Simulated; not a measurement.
**CH₅O₂Sn (doublet): relaxing a cheap start**

Aim: relax a generated start of CH₅O₂Sn (doublet) and see which bonds hold.

The runs use an electronic-structure code, Gaussian basis; UKS PBE0/def2-SVP.

### Step 1. Starting geometry

9 atoms, charge 0, spin multiplicity 2.

Atoms are counted from 1 here; the program's logs count them from 0.

Bond lengths: C1–O2 1.335 Å, C1–H5 1.136 Å, C1–H6 1.123 Å, C1–H7 1.167 Å, O2–Sn3 1.990 Å, Sn3–O4 1.882 Å, Sn3–H8 1.763 Å, O4–H9 0.959 Å. Angles: O2–C1–H5 114.1°, O2–C1–H6 113.9°, O2–C1–H7 109.8°, H5–C1–H6 109.0°, H5–C1–H7 104.6°, H6–C1–H7 104.6°, C1–O2–Sn3 106.4°, O2–Sn3–O4 110.7°, O2–Sn3–H8 108.8°, O4–Sn3–H8 109.9°, Sn3–O4–H9 109.3°.

The start is a generated structure. Sticks and bond lists go by distance. No spin-orbit coupling is included. Elements past krypton take def2 core potentials.

### Step 2. The run

The input, in.yaml:

```yaml
crystal:
  periodic: [false, false, false]
  atoms:
    - {symbol: C, position_ang: [0.008700, 1.432500, -0.691300]}
    - {symbol: O, position_ang: [1.008000, 0.552900, -0.795400]}
    - {symbol: Sn, position_ang: [0.501100, -1.009500, 0.327400]}
    - {symbol: O, position_ang: [-1.110400, -1.769800, -0.278700]}
    - {symbol: H, position_ang: [-0.987000, 1.052300, -1.084500]}
    - {symbol: H, position_ang: [-0.138200, 1.833500, 0.347100]}
    - {symbol: H, position_ang: [0.241300, 2.374600, -1.339900]}
    - {symbol: H, position_ang: [1.794700, -2.205700, 0.255900]}
    - {symbol: H, position_ang: [-1.077700, -1.863200, -1.232700]}
basis:
  gaussian: {orbitals: def2-SVP}
magnetization: {spin_polarized: true, initial_magnetization: 1}
hamiltonian: {xc: pbe0}
relax: {f_tol: 0.01, max_steps: 150}
```

On the command line:

```bash
> dft run in.yaml --threads 1 --pin off --events-out ev --progress --plain --max-ram 16896MiB --backend cuda --devices 0, --max-vram 18GiB
```

Standard output:

```text
Functional definition: PBE0
  name "PBE0"
  cite "Adamo & Barone, J. Chem. Phys. 110, 6158 (1999) doi:10.1063/1.478522"
  cite "Perdew, Burke & Ernzerhof, Phys. Rev. Lett. 77, 3865 (1996) doi:10.1103/PhysRevLett.77.3865"
  parent pbe
  parameter a = 0.25
  parameter kappa = 0.804
  parameter beta = 0.06672455060314922
  exchange = (1 - a)*pbe_x(kappa = kappa, mu = beta*pi^2/3) + a*exact_x
  correlation = pbe_c(beta = beta)
1091 factors; integrals over basis functions are off by at most 3.4e-4 eV
mean field evaluation 1: about -11023.8407 eV, gradient 4.8e1 eV
mean field evaluation 2: about -10992.1472 eV, gradient 9.6e1 eV
mean field evaluation 4: about -11032.6308 eV, gradient 7.8e0 eV
mean field evaluation 8: about -11032.8992 eV, gradient 1.6e-1 eV
mean field evaluation 16: about -11032.8996 eV, gradient 1.7e-4 eV
mean field -11032.89960128 eV, -405.4515819792 hartree, gradient 3.9e-5 eV, S^2 0.753311; 0 other end points of the search recorded, 0 dependent functions left out
the calculation of the forces begins
reference -11032.89962914 eV, -405.4515830029 hartree; 25, 24 occupied and 68, 69 virtual orbitals, 1091 factors
relax step   1: F+E_penalty+E_count = -11032.89960128 eV  Δ(F+E_penalty+E_count) = +0.000e0 eV  max|allowed force component| = 3.609e0 eV/Å  Δτ_max = 0.0000 Å  (31 SCF iters, accepted)
these checks for a lower state are left out or cut short: starts, cluster_reference, orbital_swaps, neighbouring_geometries, increment
1091 factors; integrals over basis functions are off by at most 3.2e-4 eV
mean field -11033.39396224 eV, -405.4697494092 hartree, gradient 4.0e-5 eV, S^2 0.754558; 0 other end points of the search recorded, 0 dependent functions left out
the calculation of the forces begins
reference -11033.39399043 eV, -405.4697504451 hartree; 25, 24 occupied and 68, 69 virtual orbitals, 1091 factors
relax step   2: F+E_penalty+E_count = -11033.39396224 eV  Δ(F+E_penalty+E_count) = -4.944e-1 eV  max|allowed force component| = 1.076e0 eV/Å  Δτ_max = 0.1931 Å  (36 SCF iters, accepted)
these checks for a lower state are left out or cut short: starts, cluster_reference, orbital_swaps, neighbouring_geometries, increment
1091 factors; integrals over basis functions are off by at most 3.0e-4 eV
mean field evaluation 32: about -11033.4206 eV, gradient 1.9e-5 eV
mean field -11033.42062710 eV, -405.4707293247 hartree, gradient 2.3e-5 eV, S^2 0.754771; 0 other end points of the search recorded, 0 dependent functions left out
the calculation of the forces begins
reference -11033.42065581 eV, -405.4707303800 hartree; 25, 24 occupied and 68, 69 virtual orbitals, 1091 factors
relax step   3: F+E_penalty+E_count = -11033.42062710 eV  Δ(F+E_penalty+E_count) = -2.666e-2 eV  max|allowed force component| = 1.889e0 eV/Å  Δτ_max = 0.1911 Å  (35 SCF iters, accepted)
these checks for a lower state are left out or cut short: starts, cluster_reference, orbital_swaps, neighbouring_geometries, increment
1091 factors; integrals over basis functions are off by at most 2.9e-4 eV
mean field -11033.45462423 eV, -405.4719786962 hartree, gradient 1.5e-5 eV, S^2 0.754958; 0 other end points of the search recorded, 0 dependent functions left out
the calculation of the forces begins
reference -11033.45465290 eV, -405.4719797500 hartree; 25, 24 occupied and 68, 69 virtual orbitals, 1091 factors
relax step   4: F+E_penalty+E_count = -11033.45462423 eV  Δ(F+E_penalty+E_count) = -3.400e-2 eV  max|allowed force component| = 1.458e0 eV/Å  Δτ_max = 0.1740 Å  (34 SCF iters, accepted)
these checks for a lower state are left out or cut short: starts, cluster_reference, orbital_swaps, neighbouring_geometries, increment
1091 factors; integrals over basis functions are off by at most 2.9e-4 eV
mean field -11033.48296657 eV, -405.4730202582 hartree, gradient 2.3e-5 eV, S^2 0.756309; 0 other end points of the search recorded, 0 dependent functions left out
the calculation of the forces begins
reference -11033.48299547 eV, -405.4730213201 hartree; 25, 24 occupied and 68, 69 virtual orbitals, 1091 factors
relax step   5: F+E_penalty+E_count = -11033.48296657 eV  Δ(F+E_penalty+E_count) = -2.834e-2 eV  max|allowed force component| = 5.323e-1 eV/Å  Δτ_max = 0.1994 Å  (38 SCF iters, accepted)
these checks for a lower state are left out or cut short: starts, cluster_reference, orbital_swaps, neighbouring_geometries, increment
1091 factors; integrals over basis functions are off by at most 4.6e-4 eV
mean field -11033.51900341 eV, -405.4743445877 hartree, gradient 1.8e-5 eV, S^2 0.755340; 0 other end points of the search recorded, 0 dependent functions left out
the calculation of the forces begins
reference -11033.51903193 eV, -405.4743456355 hartree; 25, 24 occupied and 68, 69 virtual orbitals, 1091 factors
relax step   6: F+E_penalty+E_count = -11033.51900341 eV  Δ(F+E_penalty+E_count) = -3.604e-2 eV  max|allowed force component| = 1.732e-1 eV/Å  Δτ_max = 0.1994 Å  (39 SCF iters, accepted)
these checks for a lower state are left out or cut short: starts, cluster_reference, orbital_swaps, neighbouring_geometries, increment
1091 factors; integrals over basis functions are off by at most 6.8e-4 eV
mean field -11033.51894211 eV, -405.4743423347 hartree, gradient 1.9e-5 eV, S^2 0.755057; 0 other end points of the search recorded, 0 dependent functions left out
the calculation of the forces begins
reference -11033.51897080 eV, -405.4743433892 hartree; 25, 24 occupied and 68, 69 virtual orbitals, 1091 factors
relax step   7: F+E_penalty+E_count = -11033.51894211 eV  Δ(F+E_penalty+E_count) = +6.131e-5 eV  max|allowed force component| = 3.135e-1 eV/Å  Δτ_max = 0.1665 Å  (34 SCF iters, rejected (line search))
these checks for a lower state are left out or cut short: starts, cluster_reference, orbital_swaps, neighbouring_geometries, increment
1091 factors; integrals over basis functions are off by at most 5.7e-4 eV
mean field evaluation 64: about -11033.4195 eV, gradient 3.2e0 eV
mean field -11033.52660651 eV, -405.4746239963 hartree, gradient 1.3e-5 eV, S^2 0.755276; 0 other end points of the search recorded, 0 dependent functions left out
the calculation of the forces begins
reference -11033.52663503 eV, -405.4746250443 hartree; 25, 24 occupied and 68, 69 virtual orbitals, 1091 factors
relax step   8: F+E_penalty+E_count = -11033.52660651 eV  Δ(F+E_penalty+E_count) = -7.603e-3 eV  max|allowed force component| = 9.353e-2 eV/Å  Δτ_max = 0.0832 Å  (34 SCF iters, accepted)
these checks for a lower state are left out or cut short: starts, cluster_reference, orbital_swaps, neighbouring_geometries, increment
1091 factors; integrals over basis functions are off by at most 6.4e-4 eV
mean field -11033.53300449 eV, -405.4748591177 hartree, gradient 9.1e-6 eV, S^2 0.755254; 0 other end points of the search recorded, 0 dependent functions left out
the calculation of the forces begins
reference -11033.53303310 eV, -405.4748601690 hartree; 25, 24 occupied and 68, 69 virtual orbitals, 1091 factors
relax step   9: F+E_penalty+E_count = -11033.53300449 eV  Δ(F+E_penalty+E_count) = -6.398e-3 eV  max|allowed force component| = 7.916e-2 eV/Å  Δτ_max = 0.1000 Å  (33 SCF iters, accepted)
these checks for a lower state are left out or cut short: starts, cluster_reference, orbital_swaps, neighbouring_geometries, increment
1091 factors; integrals over basis functions are off by at most 5.9e-4 eV
mean field -11033.53749433 eV, -405.4750241164 hartree, gradient 9.5e-6 eV, S^2 0.755195; 0 other end points of the search recorded, 0 dependent functions left out
the calculation of the forces begins
reference -11033.53752291 eV, -405.4750251668 hartree; 25, 24 occupied and 68, 69 virtual orbitals, 1091 factors
relax step  10: F+E_penalty+E_count = -11033.53749433 eV  Δ(F+E_penalty+E_count) = -4.490e-3 eV  max|allowed force component| = 7.914e-2 eV/Å  Δτ_max = 0.0999 Å  (34 SCF iters, accepted)
these checks for a lower state are left out or cut short: starts, cluster_reference, orbital_swaps, neighbouring_geometries, increment
1091 factors; integrals over basis functions are off by at most 4.4e-4 eV
mean field -11033.46316876 eV, -405.4722927018 hartree, gradient 1.6e-5 eV, S^2 0.755205; 0 other end points of the search recorded, 0 dependent functions left out
the calculation of the forces begins
reference -11033.46319749 eV, -405.4722937577 hartree; 25, 24 occupied and 68, 69 virtual orbitals, 1091 factors
relax step  11: F+E_penalty+E_count = -11033.46316876 eV  Δ(F+E_penalty+E_count) = +7.433e-2 eV  max|allowed force component| = 2.216e0 eV/Å  Δτ_max = 0.1782 Å  (34 SCF iters, rejected (line search))
these checks for a lower state are left out or cut short: starts, cluster_reference, orbital_swaps, neighbouring_geometries, increment
1091 factors; integrals over basis functions are off by at most 4.9e-4 eV
mean field evaluation 96: about -11033.5397 eV, gradient 4.4e-4 eV
mean field -11033.53973446 eV, -405.4751064394 hartree, gradient 2.0e-5 eV, S^2 0.755404; 0 other end points of the search recorded, 0 dependent functions left out
the calculation of the forces begins
reference -11033.53976306 eV, -405.4751074908 hartree; 25, 24 occupied and 68, 69 virtual orbitals, 1091 factors
relax step  12: F+E_penalty+E_count = -11033.53973446 eV  Δ(F+E_penalty+E_count) = -2.240e-3 eV  max|allowed force component| = 1.353e-1 eV/Å  Δτ_max = 0.0877 Å  (34 SCF iters, accepted)
these checks for a lower state are left out or cut short: starts, cluster_reference, orbital_swaps, neighbouring_geometries, increment
1091 factors; integrals over basis functions are off by at most 4.7e-4 eV
mean field -11033.54120545 eV, -405.4751604974 hartree, gradient 1.5e-5 eV, S^2 0.755275; 0 other end points of the search recorded, 0 dependent functions left out
the calculation of the forces begins
reference -11033.54123405 eV, -405.4751615484 hartree; 25, 24 occupied and 68, 69 virtual orbitals, 1091 factors
relax step  13: F+E_penalty+E_count = -11033.54120545 eV  Δ(F+E_penalty+E_count) = -1.471e-3 eV  max|allowed force component| = 6.588e-2 eV/Å  Δτ_max = 0.0279 Å  (35 SCF iters, accepted)
these checks for a lower state are left out or cut short: starts, cluster_reference, orbital_swaps, neighbouring_geometries, increment
1091 factors; integrals over basis functions are off by at most 4.2e-4 eV
mean field -11033.54176568 eV, -405.4751810855 hartree, gradient 1.7e-5 eV, S^2 0.755208; 0 other end points of the search recorded, 0 dependent functions left out
the calculation of the forces begins
reference -11033.54179425 eV, -405.4751821353 hartree; 25, 24 occupied and 68, 69 virtual orbitals, 1091 factors
relax step  14: F+E_penalty+E_count = -11033.54176568 eV  Δ(F+E_penalty+E_count) = -5.602e-4 eV  max|allowed force component| = 1.641e-1 eV/Å  Δτ_max = 0.0565 Å  (34 SCF iters, accepted)
these checks for a lower state are left out or cut short: starts, cluster_reference, orbital_swaps, neighbouring_geometries, increment
1091 factors; integrals over basis functions are off by at most 4.1e-4 eV
mean field -11033.54239404 eV, -405.4752041772 hartree, gradient 1.7e-5 eV, S^2 0.755150; 0 other end points of the search recorded, 0 dependent functions left out
the calculation of the forces begins
reference -11033.54242259 eV, -405.4752052266 hartree; 25, 24 occupied and 68, 69 virtual orbitals, 1091 factors
relax step  15: F+E_penalty+E_count = -11033.54239404 eV  Δ(F+E_penalty+E_count) = -6.284e-4 eV  max|allowed force component| = 3.433e-2 eV/Å  Δτ_max = 0.0130 Å  (30 SCF iters, accepted)
these checks for a lower state are left out or cut short: starts, cluster_reference, orbital_swaps, neighbouring_geometries, increment
1091 factors; integrals over basis functions are off by at most 4.1e-4 eV
mean field -11033.54262439 eV, -405.4752126424 hartree, gradient 1.6e-5 eV, S^2 0.755181; 0 other end points of the search recorded, 0 dependent functions left out
the calculation of the forces begins
reference -11033.54265293 eV, -405.4752136912 hartree; 25, 24 occupied and 68, 69 virtual orbitals, 1091 factors
relax step  16: F+E_penalty+E_count = -11033.54262439 eV  Δ(F+E_penalty+E_count) = -2.303e-4 eV  max|allowed force component| = 2.062e-2 eV/Å  Δτ_max = 0.0077 Å  (29 SCF iters, accepted)
these checks for a lower state are left out or cut short: starts, cluster_reference, orbital_swaps, neighbouring_geometries, increment
1091 factors; integrals over basis functions are off by at most 4.0e-4 eV
mean field evaluation 128: about -11033.5427 eV, gradient 1.7e-3 eV
mean field -11033.54274435 eV, -405.4752170508 hartree, gradient 1.3e-5 eV, S^2 0.755196; 0 other end points of the search recorded, 0 dependent functions left out
the calculation of the forces begins
reference -11033.54277287 eV, -405.4752180992 hartree; 25, 24 occupied and 68, 69 virtual orbitals, 1091 factors
relax step  17: F+E_penalty+E_count = -11033.54274435 eV  Δ(F+E_penalty+E_count) = -1.200e-4 eV  max|allowed force component| = 7.253e-3 eV/Å  Δτ_max = 0.0138 Å  (30 SCF iters, accepted)
these checks for a lower state are left out or cut short: starts, cluster_reference, orbital_swaps, neighbouring_geometries, increment
1091 factors; integrals over basis functions are off by at most 3.9e-4 eV
mean field -11033.54280686 eV, -405.4752193482 hartree, gradient 1.4e-5 eV, S^2 0.755199; 0 other end points of the search recorded, 0 dependent functions left out
the calculation of the forces begins
reference -11033.54283537 eV, -405.4752203960 hartree; 25, 24 occupied and 68, 69 virtual orbitals, 1091 factors
relax step  18: F+E_penalty+E_count = -11033.54280686 eV  Δ(F+E_penalty+E_count) = -6.251e-5 eV  max|allowed force component| = 1.144e-2 eV/Å  Δτ_max = 0.0182 Å  (35 SCF iters, accepted)
these checks for a lower state are left out or cut short: starts, cluster_reference, orbital_swaps, neighbouring_geometries, increment
1091 factors; integrals over basis functions are off by at most 3.9e-4 eV
mean field -11033.54282160 eV, -405.4752198898 hartree, gradient 1.6e-5 eV, S^2 0.755201; 0 other end points of the search recorded, 0 dependent functions left out
the calculation of the forces begins
reference -11033.54285010 eV, -405.4752209373 hartree; 25, 24 occupied and 68, 69 virtual orbitals, 1091 factors
relax step  19: F+E_penalty+E_count = -11033.54282160 eV  Δ(F+E_penalty+E_count) = -1.474e-5 eV  max|allowed force component| = 5.176e-3 eV/Å  Δτ_max = 0.0063 Å  (29 SCF iters, accepted)
1091 factors; integrals over basis functions are off by at most 3.9e-4 eV
mean field evaluation 160: about -11033.5428 eV, gradient 2.0e-4 eV
mean field -11033.54282160 eV, -405.4752198898 hartree, gradient 1.6e-5 eV, S^2 0.755201; 1 other end points of the search recorded, 0 dependent functions left out
the calculation of the forces begins
reference -11033.54285010 eV, -405.4752209373 hartree; 25, 24 occupied and 68, 69 virtual orbitals, 1091 factors
Total energy: -11033.54285010 eV, -405.4752209373 hartree
Atom 0 at     0.011419     1.477321    -0.715639 Å, force     0.005176    -0.004479     0.002827 eV/Å
Atom 1 at     0.982919     0.600956    -0.235394 Å, force    -0.004122     0.004043     0.000243 eV/Å
Atom 2 at     0.563884    -1.237094     0.450864 Å, force     0.000670     0.001024     0.000208 eV/Å
Atom 3 at    -0.833101    -1.952712    -0.791024 Å, force    -0.005098    -0.001398    -0.001848 eV/Å
Atom 4 at    -0.785719     0.970916    -1.294686 Å, force    -0.000756     0.001469    -0.000557 eV/Å
Atom 5 at    -0.473573     2.058955     0.093243 Å, force     0.000061    -0.001026    -0.000551 eV/Å
Atom 6 at     0.493359     2.206633    -1.390843 Å, force    -0.000493    -0.000007    -0.001250 eV/Å
Atom 7 at     1.995230    -2.137010     0.032114 Å, force    -0.000049     0.000275    -0.000028 eV/Å
Atom 8 at    -1.713918    -1.590366    -0.640734 Å, force     0.004611     0.000100     0.000957 eV/Å
Dipole moment:    -0.301555     0.085493     0.322137 e Å
```

Run time: 57 s. Hardware: 1 × NVIDIA H100 80GB HBM3 with 1 thread of AMD EPYC 7R13 (Zen 3), shared host; peak host memory 2.5 GiB.

Relaxation path: (the energy doesn't fall at every step)

```tsv
step	energy from step 1 (eV)	largest force component (eV/Å)
1	0.0000	3.6093
2	-0.4944	1.0759
3	-0.5210	1.8885
4	-0.5550	1.4575
5	-0.5834	0.5323
6	-0.6194	0.1732
7	-0.6193	0.3135
8	-0.6270	0.0935
9	-0.6334	0.0792
10	-0.6379	0.0791
11	-0.5636	2.2156
12	-0.6401	0.1353
13	-0.6416	0.0659
14	-0.6422	0.1641
15	-0.6428	0.0343
16	-0.6430	0.0206
17	-0.6431	0.0073
18	-0.6432	0.0114
19	-0.6432	0.0052
```

The force was under the threshold of 0.01 eV/Å already at step 17, but the program went on to step 19.

Bonds that changed most:

```tsv
bond	before (Å)	after (Å)	change (Å)
Sn3–O4	1.882	2.001	+0.119
C1–H7	1.167	1.105	-0.063
C1–O2	1.335	1.394	+0.058
C1–H5	1.136	1.108	-0.028
Sn3–H8	1.763	1.742	-0.022
O2–Sn3	1.990	2.006	+0.017
C1–H6	1.123	1.108	-0.015
O4–H9	0.959	0.964	+0.005
```

Mulliken charges at the end point, from the report:

```tsv
atom	value (e)
C1	0.13
O2	-0.55
Sn3	0.72
O4	-0.49
H5	0.01
H6	0.03
H7	0.04
H8	-0.07
H9	0.19
```

At the end: Bond lengths: C1–O2 1.394 Å, C1–H5 1.108 Å, C1–H6 1.108 Å, C1–H7 1.105 Å, O2–Sn3 2.006 Å, Sn3–O4 2.001 Å, Sn3–H8 1.742 Å, O4–H9 0.964 Å. Angles: O2–C1–H5 113.2°, O2–C1–H6 112.6°, O2–C1–H7 108.8°, H5–C1–H6 107.9°, H5–C1–H7 107.2°, H6–C1–H7 106.9°, C1–O2–Sn3 123.3°, O2–Sn3–O4 105.1°, O2–Sn3–H8 102.7°, O4–Sn3–H8 103.9°, Sn3–O4–H9 114.0°.

### Step 3. What came out

| quantity | value |
| --- | --- |
| steps | 19 |
| energy gained | 0.643 eV |
| shift from the start (rms) | 0.482 Å |
| total energy | -11033.5429 eV |
| dipole moment | 2.16 D |
| ⟨S²⟩ | 0.755 |

What this shows: The bonds of the start are those of the end. Sn3–O4 went from 1.882 to 2.001 Å. No vibrations were run, so this is a stationary point, not a proven minimum, and this spin need not be the ground state's.
